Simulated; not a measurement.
# CH₆BNSi: reading failed and doubtful runs

3 inputs were typed for CH₆BNSi. Each is run as it stands; the log then has to tell whether the result can be used.

Computed with an electronic-structure code, Gaussian basis. Level: the settings change from run to run.

## Step 1: The geometry

The structure was relaxed beforehand with PBE0-D4 in a triple-zeta def2 set.

SMILES `[SiH3]B1CN1`, 10 atoms, charge 0, spin multiplicity 1.

Atoms are counted from 1 here; the program's logs count them from 0.

Bond lengths: Si1–B2 1.987 Å, Si1–H5 1.489 Å, Si1–H6 1.489 Å, Si1–H7 1.488 Å, B2–C3 1.575 Å, B2–N4 1.344 Å, C3–N4 1.457 Å, C3–H8 1.089 Å, C3–H9 1.089 Å, N4–H10 1.003 Å. Angles: B2–Si1–H5 109.6°, B2–Si1–H6 109.8°, B2–Si1–H7 112.7°, H5–Si1–H6 107.9°, H5–Si1–H7 108.3°, H6–Si1–H7 108.4°, Si1–B2–C3 153.9°, Si1–B2–N4 146.9°, C3–B2–N4 59.2°, B2–C3–N4 52.5°, B2–C3–H8 121.1°, B2–C3–H9 121.2°, N4–C3–H8 116.8°, N4–C3–H9 116.8°, H8–C3–H9 114.0°, B2–N4–C3 68.3°, B2–N4–H10 155.9°, C3–N4–H10 135.8°.

## Step 2: Attempt 1

in.yaml reads:

```yaml
crystal:
  periodic: [false, false, false]
  atoms:
    - {symbol: Si, position_ang: [-1.184639, 0.967496, -0.978793]}
    - {symbol: B, position_ang: [0.167615, -0.069024, 0.043821]}
    - {symbol: C, position_ang: [0.635373, -1.022262, 1.207625]}
    - {symbol: N, position_ang: [1.456701, -0.431478, 0.159839]}
    - {symbol: H, position_ang: [-2.220067, 0.043346, -1.517529]}
    - {symbol: H, position_ang: [-1.862031, 1.939072, -0.077123]}
    - {symbol: H, position_ang: [-0.590430, 1.719900, -2.117264]}
    - {symbol: H, position_ang: [0.782756, -0.645754, 2.218933]}
    - {symbol: H, position_ang: [0.470660, -2.097610, 1.155822]}
    - {symbol: H, position_ang: [2.427164, -0.454687, -0.092329]}
basis:
  gaussian: {orbitals: cc-pVTZ, fitting: {mean_field: cc-pVTZ-jkfit}}
hamiltonian: {xc: {name: HF}}
correlation: {active_space: {window: {electrons: 3, orbitals: 2}}}
output: {forces: true}
```

Launch:

```sh
$ dft run in.yaml --threads 2 --pin off --events-out ev --progress --plain --max-ram 4352MiB
```

Standard output:

```text
Functional definition: HF
  name "HF"
  cite "Fock, Z. Phys. 61, 126 (1930) doi:10.1007/BF01340294"
  parent pbe
  exchange = exact_x
  correlation = 0
538 factors; integrals over basis functions are off by at most 7.3e-1 eV
mean field evaluation 1: about -11138.1544 eV, gradient 3.5e1 eV
mean field evaluation 2: about -11140.6846 eV, gradient 1.9e1 eV
mean field evaluation 4: about -11141.4953 eV, gradient 1.0e0 eV
mean field -11141.49874677 eV, -409.4425269648 hartree, gradient 1.4e-6 eV, S^2 0.000000; 0 other end points of the search recorded, 0 dependent functions left out
reference -11141.49874677 eV, -409.4425269648 hartree; 19, 19 occupied and 189, 189 virtual orbitals, 538 factors
Error: 3 electrons in 2 orbitals form no window around the highest filled level of the reference
```

It took 1.2 s on 2 threads of Arm Neoverse V1, shared host.

**Diagnosis.** It ended in an error. The active space doesn't fit the electrons. Cure: choose a window whose electrons and orbitals fit the reference.

## Step 3: Attempt 2

in.yaml reads:

```yaml
crystal:
  periodic: [false, false, false]
  atoms:
    - {symbol: Si, position_ang: [-1.184639, 0.967496, -0.978793]}
    - {symbol: B, position_ang: [0.167615, -0.069024, 0.043821]}
    - {symbol: C, position_ang: [0.635373, -1.022262, 1.207625]}
    - {symbol: N, position_ang: [1.456701, -0.431478, 0.159839]}
    - {symbol: H, position_ang: [-2.220067, 0.043346, -1.517529]}
    - {symbol: H, position_ang: [-1.862031, 1.939072, -0.077123]}
    - {symbol: H, position_ang: [-0.590430, 1.719900, -2.117264]}
    - {symbol: H, position_ang: [0.782756, -0.645754, 2.218933]}
    - {symbol: H, position_ang: [0.470660, -2.097610, 1.155822]}
    - {symbol: H, position_ang: [2.427164, -0.454687, -0.092329]}
basis:
  gaussian: {orbitals: cc-pVTZ-DK}
hamiltonian: {xc: {name: HF}}
correlation: {method: mp2, frozen_orbitals: {Si: 9}}
```

Same command.

Standard output:

```text
Functional definition: HF
  name "HF"
  cite "Fock, Z. Phys. 61, 126 (1930) doi:10.1007/BF01340294"
  parent pbe
  exchange = exact_x
  correlation = 0
Error: "frozen_orbitals" has no count for B
```

It took 0.05 s on 2 threads of Arm Neoverse V1, shared host.

**Diagnosis.** Refused before any calculation. Frozen orbitals are typed for one element alone, and the program wants a count for each. Cure: leave frozen_orbitals out, or give every element a count that its core really has.

## Step 4: Attempt 3

in.yaml reads:

```yaml
crystal:
  periodic: [false, false, false]
  atoms:
    - {symbol: Si, position_ang: [-1.184639, 0.967496, -0.978793]}
    - {symbol: B, position_ang: [0.167615, -0.069024, 0.043821]}
    - {symbol: C, position_ang: [0.635373, -1.022262, 1.207625]}
    - {symbol: N, position_ang: [1.456701, -0.431478, 0.159839]}
    - {symbol: H, position_ang: [-2.220067, 0.043346, -1.517529]}
    - {symbol: H, position_ang: [-1.862031, 1.939072, -0.077123]}
    - {symbol: H, position_ang: [-0.590430, 1.719900, -2.117264]}
    - {symbol: H, position_ang: [0.782756, -0.645754, 2.218933]}
    - {symbol: H, position_ang: [0.470660, -2.097610, 1.155822]}
    - {symbol: H, position_ang: [2.427164, -0.454687, -0.092329]}
basis:
  gaussian: {orbitals: def2-TZVPD}
magnetization: {spin_polarized: true, initial_magnetization: 2}
hamiltonian: {xc: {name: HF}, dispersion: d2}
correlation: {diis_vectors: 4}
```

The command is unchanged.

Standard output:

```text
Error: YAML parse error: error: line 17 column 43: hamiltonian.dispersion: `d2` is not `none`, `rvv10`, `d3bj`, `d3bjatm`, `d4` or a map `{method: …, s8: …, a1: …, a2_bohr: …}` (numbers without units, a2 in bohr) or `{method: …, functional: …}`
  --> <input>:17:43
   |
15 |   gaussian: {orbitals: def2-TZVPD}
16 | magnetization: {spin_polarized: true, initial_magnetization: 2}
17 | hamiltonian: {xc: {name: HF}, dispersion: d2}
   |                                           ^ hamiltonian.dispersion: `d2` is not `none`, `rvv10`, `d3bj`, `d3bjatm`, `d4` or a map `{method: …, s8: …, a1: …, a2_bohr: …}` (numbers without units, a2 in bohr) or `{method: …, functional: …}`
18 | correlation: {diis_vectors: 4}
   |
```

It took 0.05 s on 2 threads of Arm Neoverse V1, shared host.

Diagnosis: The program refused the input. d2 isn't among the dispersion terms that the program offers. It also asks for charge 0 and multiplicity 3, another species or state than the molecule above. Cure: name d3bj, d3bjatm, d4 or rvv10, or leave the key out, and set charge and spin to those of the species named.

## Step 5: How the tries ended

```csv
attempt,level,ended,cause,time
1,HF/cc-pVTZ,stopped by an error,the active space doesn't fit the electrons,1.2 s
2,MP2/cc-pVTZ-DK,refused,"frozen orbitals are typed for one element alone, and the program wants a count for each",0.05 s
3,HF/def2-TZVPD,refused,d2 isn't among the dispersion terms that the program offers,0.05 s
```

In words: 1 stopped by an error, 2 refused. A refusal costs next to no computing time.
